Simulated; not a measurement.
# KNi2S2: bonding charge in real space

Aim: see in KNi2S2 how the density differs from that of free atoms, which states sit where, how charge passes between sublattices, how the density follows a moved atom and where an added electron goes. The geometry is as listed and is not relaxed.

Computed with an electronic-structure code (DFT PBE, scalar-relativistic, plane waves, PAW, unless a step's input says otherwise).

**1. Starting point**

Symmetry: I4/mmm, No. 139, tetragonal system. The conventional cell has a = 3.791 Å, b = 3.791 Å, c = 12.829 Å, α = 90.00°, β = 90.00°, γ = 90.00°. K (site symmetry 4/mmm) has 8 S at 3.23 Å as nearest neighbours. Ni (site symmetry -4m2) is surrounded by 4 S at 2.36 Å and 4 Ni at 2.68 Å. S (site symmetry 4mm) is surrounded by 4 Ni at 2.36 Å and 4 K at 3.23 Å.

Coordinates:

```
K Ni S
1.0
     0.00000   -3.79100    0.00000
     3.79100    0.00000    0.00000
    -1.89550    1.89550    6.41450
K Ni S
1 2 2
Direct
  0.00000 0.00000 0.00000
  0.75000 0.25000 0.50000
  0.25000 0.75000 0.50000
  0.36000 0.36000 0.72000
  0.64000 0.64000 0.28000
```

The structure comes from the Crystallography Open Database.

**2. Ground state at the listed geometry**

The input, input.yaml:

```yaml
crystal:
  lattice:
    - [0.0, -3.791, 0.0]
    - [3.791, 0.0, 0.0]
    - [-1.8955, 1.8955, 6.4145]
  atoms:
    - { symbol: K, position: [0.0, 0.0, 0.0] }
    - { symbol: Ni, position: [0.75, 0.25, 0.5], spin: 2.0 }
    - { symbol: Ni, position: [0.25, 0.75, 0.5], spin: 2.0 }
    - { symbol: S, position: [0.36, 0.36, 0.72] }
    - { symbol: S, position: [0.64, 0.64, 0.28] }
magnetization:
  spin_polarized: true
basis:
  ecutwfc: 420
  fft_grid_basis: typed
kpoints:
  mp_grid: { grid: [8, 8, 8] }
hamiltonian:
  xc: pbe
  pseudopotentials: { kind: paw }
scf:
  occupations: { method: gaussian, width: 0.05 }
output:
  forces: true
  stress: true
  eigenvalues: true
  bader: true
  write_density: true
  volumetric_format: npy
  populations: true
  elf: true
```

Run with:

```console
> dft run input.yaml --threads 2 --pin off --max-ram 4096MiB --backend cpu --events-out ev --progress --plain --runs-dir out
```

What it wrote, shortened:

```text
Warning: RAYON_NUM_THREADS=2 ignored (pool sized by the plan → 2); use --threads N
[...]
Pseudopotentials: kind: paw
Pseudopotential: K, paw, valence charge 9, recommended cutoff 420 eV (normal), K.paw
Pseudopotential: Ni, paw, valence charge 18, recommended cutoff 420 eV (normal), Ni.paw
Pseudopotential: S, paw, valence charge 6, recommended cutoff 420 eV (normal), S.paw
Functional definition: PBE
[...]
Crystal: 5 atoms, lattice volume = 92.187 Å³
Basis set: ecut = 420 eV, 1817 PW (Γ), exchange–correlation on 54×54×96 points (8 copies of the dense FFT grid, shifted against one another)
Bands: 37, of which v1, the nominal top of the filled ones, is band 29 counted from 1 (28 counted from 0)
Symmetry: 16 space group operations
Space group: I4/mmm (ITA 139), of the structure as read, at distance tolerance 4.5e-5 Å
Magnetic group: BNS 139.531 (UNI 1191), of the structure as read, at distance tolerance 4.5e-5 Å
k-points: 59 of 512
[...]
Starting moments: Σ|m| = 4 μB on 2 of 5 sites
[...]
SCF iter   1: F=—  HF=-15022.000901 eV  |F-HF|=—  |Δ(HF+E_count)|=         —  Δρ=5.94e-2 (↑3.17e-2 ↓5.94e-2)  dr2=1.92e0  dr2_m=1.48e0  M=2.872 μB ∫|m|=2.926 μB  β_m=0.30  ethr=3.10e-3  ⟨swp⟩=8.0  Hψ=18873  notcnv=0
[...]
spin=Collinear: Kerker preconditioning applied to the charge; magnetization (m = ρ↑ − ρ↓) channel mixes plain (no charge-response kernel on spin).
[...]
Per-site moments (μB) at R_I (Å): [(0.014268284182222155, 1.3310188081938166), (1.008745148085721, 0.9747906073696432), (1.0087451480857212, 0.9747906073696432), (0.21015263090635014, 0.9747906073696432), (0.2101526309063502, 0.9747906073696433)]
Free energy (F): -15024.190030 eV
[...]
E sigma→0 (E₀):  -15024.187919 eV
Entropy (-TS):   -0.004221 eV (-0.844 meV/atom)
Fermi energy:    8.979555 eV
[...]
--- Forces (eV/Å), atoms counted from 1 ---
  atom   1  K      0.00000000     0.00000000     0.00000000
  atom   2  Ni     0.00000000     0.00000000     0.00000000
  atom   3  Ni     0.00000000     0.00000000    -0.00000000
  atom   4  S      0.00000000     0.00000000    -1.18919196
  atom   5  S      0.00000000     0.00000000     1.18919196
[...]
--- Stress (GPa, compression-positive) ---
       -3.539800       0.000000       0.000000
        0.000000      -3.539800       0.000000
        0.000000       0.000000      -2.529043
  P = ⅓ Tr σ = -3.2029 GPa (-32.029 kbar)
--- Band table (eV; the first three rows and the last of 118) ---
[...]
--- Löwdin populations: 5 sites ---
  site symbol       q [e]    m [muB]
     0      K      8.2885     0.0038
     1     Ni     17.3831     0.9464
     2     Ni     17.3831     0.9464
     3      S      6.6749     0.3799
     4      S      6.6749     0.3799
  spilling = 0.010447 (of n_electrons = 57.000000)
--- Bader charges: 5 sites ---
  site symbol  charge [e]  shift [e]    m [muB]
     0      K      0.7914     0.0000     0.0210
     1     Ni      0.4634     0.0027     1.0015
     2     Ni      0.4634     0.0027     1.0015
     3      S     -0.8591     0.0027     0.2958
     4      S     -0.8591     0.0027     0.2958
  estimated error of the sums over rays = 4.6e-4 e
```

Wall time 68 s (2 threads of Arm Neoverse N1, shared host); peak memory 0.57 GiB.

**3. Density, ELF and deformation density**

The maps below are laid out on this run's own conventional cell (a, b, c = 3.791, 3.791, 12.829 Å).

Density in a lattice plane of the grid's cell (edges 3.79 and 12.83 Å, at 0.000 of the third edge), which holds K and Ni and S.

Ten even steps from '0' (0.02 e/Å³) to '9' (59.91 e/Å³):
```
00000000
00000000
00000000
00000000
00019100
00000000
00000000
00000000
00000000
00000000
00000000
00000000
00000000
00000000
00019100
00000000
00000000
00000000
00000000
00000000
```
Columns run along the first of these edges and rows up along the second, over one cell in 8 and 20 even steps from the bottom left corner. Atoms in the plane (fractional): K at (0.00, 0.00), Ni at (0.50, 0.75), Ni at (0.50, 0.25), S at (0.00, 0.36), S at (0.00, 0.64).

ELF in the same plane.

Ten even steps from '0' (0.00) to '9' (0.87):
```
99400049
20000000
00111110
11123211
32148412
88423248
06931396
89940499
98510158
00000000
98510158
89940499
06931396
88423248
32148412
11123211
00111110
20000000
99400049
69900099
```
Columns run along the first of these edges and rows up along the second, over one cell in 8 and 20 even steps from the bottom left corner. Atoms in the plane (fractional): K at (0.00, 0.00), Ni at (0.50, 0.75), Ni at (0.50, 0.25), S at (0.00, 0.36), S at (0.00, 0.64).

Both are smooth fields of the valence electrons: close to the nuclei they are not physical.

Spin density (up less down) in a lattice plane of the grid's cell (edges 3.79 and 12.83 Å, at 0.000 of the third edge), which holds K and Ni and S.

Ten even steps from '0' (0.00 e/Å³) to '9' (4.12 e/Å³):
```
00000000
00000000
00000000
00000000
00019100
00000000
00000000
00000000
00000000
00000000
00000000
00000000
00000000
00000000
00019100
00000000
00000000
00000000
00000000
00000000
```
Columns run along the first of these edges and rows up along the second, over one cell in 8 and 20 even steps from the bottom left corner. Atoms in the plane (fractional): K at (0.00, 0.00), Ni at (0.50, 0.75), Ni at (0.50, 0.25), S at (0.00, 0.36), S at (0.00, 0.64).

Maxima of ELF outside the ion cores: 0.91 beside S, off the lines to its neighbours, 0.9 Å from S.

The reference for the deformation density is the superposition of neutral spherical atoms (taken from a run stopped after its first cycle, not shown).

Deformation density: the crystal less neutral atoms. These are valence pseudo-densities (PAW): inside the atomic spheres they are not the true ones.

Deformation density in a lattice plane of the grid's cell (edges 3.79 and 3.79 Å, at 0.500 of the third edge), which holds Ni.

Ten even steps from ' ' (-83.37 × 10⁻³ e/Å³) to '@' (398.44 × 10⁻³ e/Å³):
```
............::..................................
......  ..--++--..  ............................
....      --**--      ..........................
....::::--++##++--::::..........................
..::==**##%%@@%%##**==::........................
....::::--++##++--::::..........................
....      --**--      ..........................
......  ..--++--..  ............................
............::..................................
................................................
....................................::..........
..............................  ..--++--..  ....
............................      --**--      ..
............................::::--++##++--::::..
..........................::==**##%%@@%%##**==::
............................::::--++##++--::::..
............................      --**--      ..
..............................  ..--++--..  ....
....................................::..........
................................................
```
Columns run along the first of these edges and rows up along the second, over one cell in 24 and 20 even steps from the bottom left corner. Atoms in the plane (fractional): Ni at (0.75, 0.25), Ni at (0.25, 0.75).

- Ni–S (2.36 Å): Δρ is +0.05 e/Å³ at the midpoint.
- K–S (3.23 Å): Δρ is about zero at the midpoint: little charge gathers at the midpoint.
- Outside the cores the largest gain is 0.07 e/Å³, at the edge of the S core regions, and the largest loss 0.05 e/Å³, at the edge of the S core regions.
- The rearranged charge, half the integral of |Δρ|, is about 0.14 e an atom.
- Bader charges: K +0.79, Ni +0.46 and S −0.86 e.

**4. Energy-resolved densities and projections**

The windows are set from the levels of the base run, in eV from its Fermi level.

The input, input.yaml:

```yaml
crystal:
  lattice:
    - [0.0, -3.791, 0.0]
    - [3.791, 0.0, 0.0]
    - [-1.8955, 1.8955, 6.4145]
  atoms:
    - { symbol: K, position: [0.0, 0.0, 0.0], spin: 0.01 }
    - { symbol: Ni, position: [0.75, 0.25, 0.5], spin: 1.01 }
    - { symbol: Ni, position: [0.25, 0.75, 0.5], spin: 1.01 }
    - { symbol: S, position: [0.36, 0.36, 0.72], spin: 0.21 }
    - { symbol: S, position: [0.64, 0.64, 0.28], spin: 0.21 }
magnetization:
  spin_polarized: true
basis:
  ecutwfc: 420
  fft_grid_basis: typed
kpoints:
  mp_grid: { grid: [8, 8, 8] }
hamiltonian:
  xc: pbe
  pseudopotentials: { kind: paw }
scf:
  occupations: { method: gaussian, width: 0.05 }
  n_extra_bands: 9
output:
  forces: true
  stress: false
  eigenvalues: true
  bader: false
  write_density: false
  volumetric_format: npy
  populations: true
  band_densities:
    - { e_range: [-0.25, 0.25] }
    - { e_range: [-1.2, 0.0] }
    - { e_range: [0.0, 1.2] }
    - { e_range: [-6.01, -4.0] }
    - { e_range: [-4.0, -2.0] }
    - { e_range: [-6.02, 0.96] }
    - { e_range: [-14.49, -12.5] }
  dos:
    e_range: [-30, 8]
    de: 0.02
    method: { smearing: { sigma: 0.03, scheme: gaussian } }
    projected: { site_lists: { K: [K], Ni: [Ni], S: [S] } }
checkpoint:
  read: start.run
  write: ck
  compress: false
  write_wavefunctions: false
  write_every: 100000
```

Run with:

```console
> dft run input.yaml --threads 2 --pin off --max-ram 4096MiB --backend cpu --events-out ev --progress --plain --runs-dir out
```

What it wrote, shortened:

```text
Warning: checkpoint.read: spin seed differs: saved a71297651af1…, current 98019d9ed685…; the loaded state replaces the seed-built initial guess (but the starting_ns of a DFT+U solve that opens without the state's occupation matrices), so the run may converge into the producing seed's [...]
Warning: RAYON_NUM_THREADS=2 ignored (pool sized by the plan → 2); use --threads N
scf.n_extra_bands = 9 over 29 filled bands (N_el = 57.0): the run solves 38 bands
[...]
Pseudopotentials: kind: paw
Pseudopotential: K, paw, valence charge 9, recommended cutoff 420 eV (normal), K.paw
Pseudopotential: Ni, paw, valence charge 18, recommended cutoff 420 eV (normal), Ni.paw
Pseudopotential: S, paw, valence charge 6, recommended cutoff 420 eV (normal), S.paw
Functional definition: PBE
[...]
Crystal: 5 atoms, lattice volume = 92.187 Å³
Basis set: ecut = 420 eV, 1817 PW (Γ), exchange–correlation on 54×54×96 points (8 copies of the dense FFT grid, shifted against one another)
[...]
  atom   4  S      0.00000000     0.00000000    -1.18919937
  atom   5  S      0.00000000     0.00000000     1.18919937
[...]
--- Band table (eV; the first three rows and the last of 118) ---
[...]
--- Löwdin populations: 5 sites ---
  site symbol       q [e]    m [muB]
     0      K      8.2885     0.0038
     1     Ni     17.3831     0.9464
     2     Ni     17.3831     0.9464
     3      S      6.6749     0.3799
     4      S      6.6749     0.3799
  spilling = 0.010447 (of n_electrons = 57.000000)
--- Band densities, each state counted as filled ---
  window                                       electrons  max residual (eV)  cut levels
  e_range: [-0.25, 0.25]             0.634766 + 1.710938             9.9e-5           0
  e_range: [-1.2, 0]                 3.412109 + 3.523438             4.2e-6           0
  e_range: [0, 1.2]                  0.156250 + 2.818359             9.9e-5           0
  e_range: [-6.01, -4]               4.968750 + 2.875000             4.4e-6           0
  e_range: [-4, -2]                  5.666016 + 3.515625             3.2e-6           0
  e_range: [-6.02, 0.96]           16.000000 + 16.000000             9.9e-5           0
  e_range: [-14.49, -12.5]           5.000000 + 5.000000             1.0e-6           0
```

Wall time 25 s (2 threads of Arm Neoverse N1, shared host); peak memory 0.56 GiB.

```
window (eV from the Fermi level)                                        what it holds  electrons a cell                       main Löwdin character
               −14.5 to −12.5 eV  a separate group of bands (semicore or deep states)             10.00                 K 3p (60 %) and S 3s (35 %)
                 −6.0 to +1.0 eV                            a separate group of bands             32.00                Ni 3d (60 %) and S 3p (35 %)
                 −6.0 to −4.0 eV         the lower third of the occupied valence band              7.84  S 3p (65 %), Ni 3d (25 %) and Ni 4s (10 %)
                 −4.0 to −2.0 eV        the middle third of the occupied valence band              9.18                Ni 3d (65 %) and S 3p (30 %)
                  −1.2 to 0.0 eV         the filled states just under the Fermi level              6.94                Ni 3d (75 %) and S 3p (20 %)
               −0.25 to +0.25 eV                        the states at the Fermi level              2.35                Ni 3d (70 %) and S 3p (30 %)
                  0.0 to +1.2 eV           the empty states just over the Fermi level              2.98                Ni 3d (65 %) and S 3p (30 %)
```

Density of the states at the Fermi level, scaled to one electron a cell, in a lattice plane of the grid's cell (edges 3.79 and 3.79 Å, at 0.500 of the third edge), which holds Ni.

Ten even steps from '0' (0.00 1/Å³) to '9' (1.30 1/Å³):
```
000000000000000000000000
000000000000000000000000
000012221000000000000000
000135753100000000000000
000147974100000000000000
000135753100000000000000
000012221000000000000000
000000000000000000000000
000000000000000000000000
000000000000000000000000
000000000000000000000000
000000000000000000000000
000000000000000012221000
000000000000000135753100
000000000000000147974100
000000000000000135753100
000000000000000012221000
000000000000000000000000
000000000000000000000000
000000000000000000000000
```
Columns run along the first of these edges and rows up along the second, over one cell in 24 and 20 even steps from the bottom left corner. Atoms in the plane (fractional): Ni at (0.75, 0.25), Ni at (0.25, 0.75).

Löwdin projections on the PAW files' atomic orbitals give Ni 3d (70 %) and S 3p (30 %). In space (atomic cells sized by Bader volumes) the density divides as Ni about 70 %, S about 30 % and K little. It nearly vanishes midway along Ni–S contacts. It nearly vanishes midway along K–S contacts. Its net spin polarisation is −46 % (up less down). The states are tightly held on the atoms.

**5. The crystal without its K atoms**

The atoms left keep their places in the same cell.

The input, input.yaml:

```yaml
crystal:
  lattice:
    - [0.0, -3.791, 0.0]
    - [3.791, 0.0, 0.0]
    - [-1.8955, 1.8955, 6.4145]
  atoms:
    - { symbol: Ni, position: [0.75, 0.25, 0.5], spin: 1.01 }
    - { symbol: Ni, position: [0.25, 0.75, 0.5], spin: 1.01 }
    - { symbol: S, position: [0.36, 0.36, 0.72], spin: 1.0 }
    - { symbol: S, position: [0.64, 0.64, 0.28], spin: 1.0 }
magnetization:
  spin_polarized: true
basis:
  ecutwfc: 420
  fft_grid_basis: typed
kpoints:
  mp_grid: { grid: [8, 8, 8] }
hamiltonian:
  xc: pbe
  pseudopotentials: { kind: paw }
scf:
  occupations: { method: gaussian, width: 0.1 }
output:
  forces: true
  stress: true
  eigenvalues: true
  bader: true
  write_density: true
  volumetric_format: npy
  populations: true
```

Run with:

```console
> dft run input.yaml --threads 2 --pin off --max-ram 4096MiB --backend cpu --events-out ev --progress --plain --runs-dir out
```

What it wrote, shortened:

```text
Warning: RAYON_NUM_THREADS=2 ignored (pool sized by the plan → 2); use --threads N
[...]
Pseudopotentials: kind: paw
Pseudopotential: Ni, paw, valence charge 18, recommended cutoff 420 eV (normal), Ni.paw
Pseudopotential: S, paw, valence charge 6, recommended cutoff 420 eV (normal), S.paw
Functional definition: PBE
[...]
Crystal: 4 atoms, lattice volume = 92.187 Å³
Basis set: ecut = 420 eV, 1817 PW (Γ), exchange–correlation on 54×54×96 points (8 copies of the dense FFT grid, shifted against one another)
Bands: 32, of which v1, the nominal top of the filled ones, is band 24 counted from 1 (23 counted from 0)
Symmetry: 16 space group operations
Space group: I4/mmm (ITA 139), of the structure as read, at distance tolerance 4.5e-5 Å
Magnetic group: BNS 139.531 (UNI 1191), of the structure as read, at distance tolerance 4.5e-5 Å
k-points: 59 of 512
[...]
Starting moments: Σ|m| = 4.02 μB on 4 of 4 sites
[...]
  atom   1  Ni     0.00000000     0.00000000    -0.00000000
  atom   2  Ni     0.00000000     0.00000000     0.00000000
  atom   3  S      0.00000000    -0.00000000    -1.80110133
  atom   4  S      0.00000000    -0.00000000     1.80110133
[...]
--- Stress (GPa, compression-positive) ---
       -8.584690       0.000000       0.000000
        0.000000      -8.584690       0.000000
        0.000000       0.000000      -8.917390
  P = ⅓ Tr σ = -8.6956 GPa (-86.956 kbar)
--- Band table (eV; the first three rows and the last of 118) ---
[...]
--- Löwdin populations: 4 sites ---
  site symbol       q [e]    m [muB]
     0     Ni     17.3436     0.8005
     1     Ni     17.3436     0.8005
     2      S      6.4181     0.3790
     3      S      6.4181     0.3790
  spilling = 0.009929 (of n_electrons = 48.000000)
--- Bader charges: 4 sites ---
  site symbol  charge [e]  shift [e]    m [muB]
     0     Ni      0.5309     0.0029     0.8649
     1     Ni      0.5309     0.0029     0.8649
     2      S     -0.5309     0.0029     0.3051
     3      S     -0.5309     0.0029     0.3051
  estimated error of the sums over rays = 2.9e-4 e
```

Run time: 56 s. Hardware: 2 threads of Arm Neoverse N1, shared host; peak memory 0.55 GiB.

**6. The K sublattice alone**

The atoms left keep their places in the same cell.

The input, input.yaml:

```yaml
crystal:
  lattice:
    - [0.0, -3.791, 0.0]
    - [3.791, 0.0, 0.0]
    - [-1.8955, 1.8955, 6.4145]
  atoms:
    - { symbol: K, position: [0.0, 0.0, 0.0] }
basis:
  ecutwfc: 420
  fft_grid_basis: typed
kpoints:
  mp_grid: { grid: [8, 8, 8] }
hamiltonian:
  xc: pbe
  pseudopotentials: { kind: paw }
scf:
  occupations: { method: gaussian, width: 0.1 }
output:
  forces: true
  stress: true
  eigenvalues: true
  bader: true
  write_density: true
  volumetric_format: npy
```

Run with:

```console
> dft run input.yaml --threads 2 --pin off --max-ram 4096MiB --backend cpu --events-out ev --progress --plain --runs-dir out
```

What it wrote, shortened:

```text
Warning: RAYON_NUM_THREADS=2 ignored (pool sized by the plan → 2); use --threads N
[...]
Pseudopotentials: kind: paw
Pseudopotential: K, paw, valence charge 9, recommended cutoff 420 eV (normal), K.paw
Functional definition: PBE
[...]
Crystal: 1 atoms, lattice volume = 92.187 Å³
Basis set: ecut = 420 eV, 1817 PW (Γ), exchange–correlation on 54×54×96 points (8 copies of the dense FFT grid, shifted against one another)
Bands: 9, of which v1, the nominal top of the filled ones, is band 5 counted from 1 (4 counted from 0)
Symmetry: 16 space group operations
Space group: I4/mmm (ITA 139), of the structure as read, at distance tolerance 4.5e-5 Å
k-points: 59 of 512
[...]
SCF iter   1: F=—  HF=-1537.440976 eV  |F-HF|=—  |Δ(HF+E_count)|=         —  Δρ=1.15e-3  dr2=9.09e-3  ethr=1.77e-3  ⟨swp⟩=5.8  Hψ=3987  notcnv=0
[...]
Entropy (-TS):   -0.005154 eV (-5.154 meV/atom)
Fermi energy:    1.013322 eV
[...]
--- Forces (eV/Å), atoms counted from 1 ---
  atom   1  K      0.00000000    -0.00000000     0.00000000
[...]
--- Stress (GPa, compression-positive) ---
        1.509402       0.000000       0.000000
        0.000000       1.509402       0.000000
        0.000000       0.000000      -0.679394
  P = ⅓ Tr σ = 0.7798 GPa (7.798 kbar)
--- Band table (eV; the first three rows and the last of 59) ---
  k-point 0: bands = ["-31.5131", "-14.9915", "-14.8784", "-14.8784", "-0.9359", "2.5199", "2.9333", "4.0266", "6.7507"]
[...]
--- Bader charges: 1 site ---
  site symbol  charge [e]  shift [e] shared [e]
     0      K      0.0308     0.0000     0.0000
  maxima off the nuclei: 1, with 0.0308 electrons
  on the straight line to a nucleus their density falls by 7.3e-4 of itself; PAW files or a low cutoff
  can make one that falls by little (a run on other files and one at a higher cutoff tell): if they did, read the shared
  charge, to which what the maxima have on the atom's side is counted
  estimated error of the sums over rays = 9.5e-5 e
```

Run time: 7.1 s. Hardware: 2 threads of Arm Neoverse N1, shared host; peak memory 0.33 GiB.

[end of part 1 of 2]
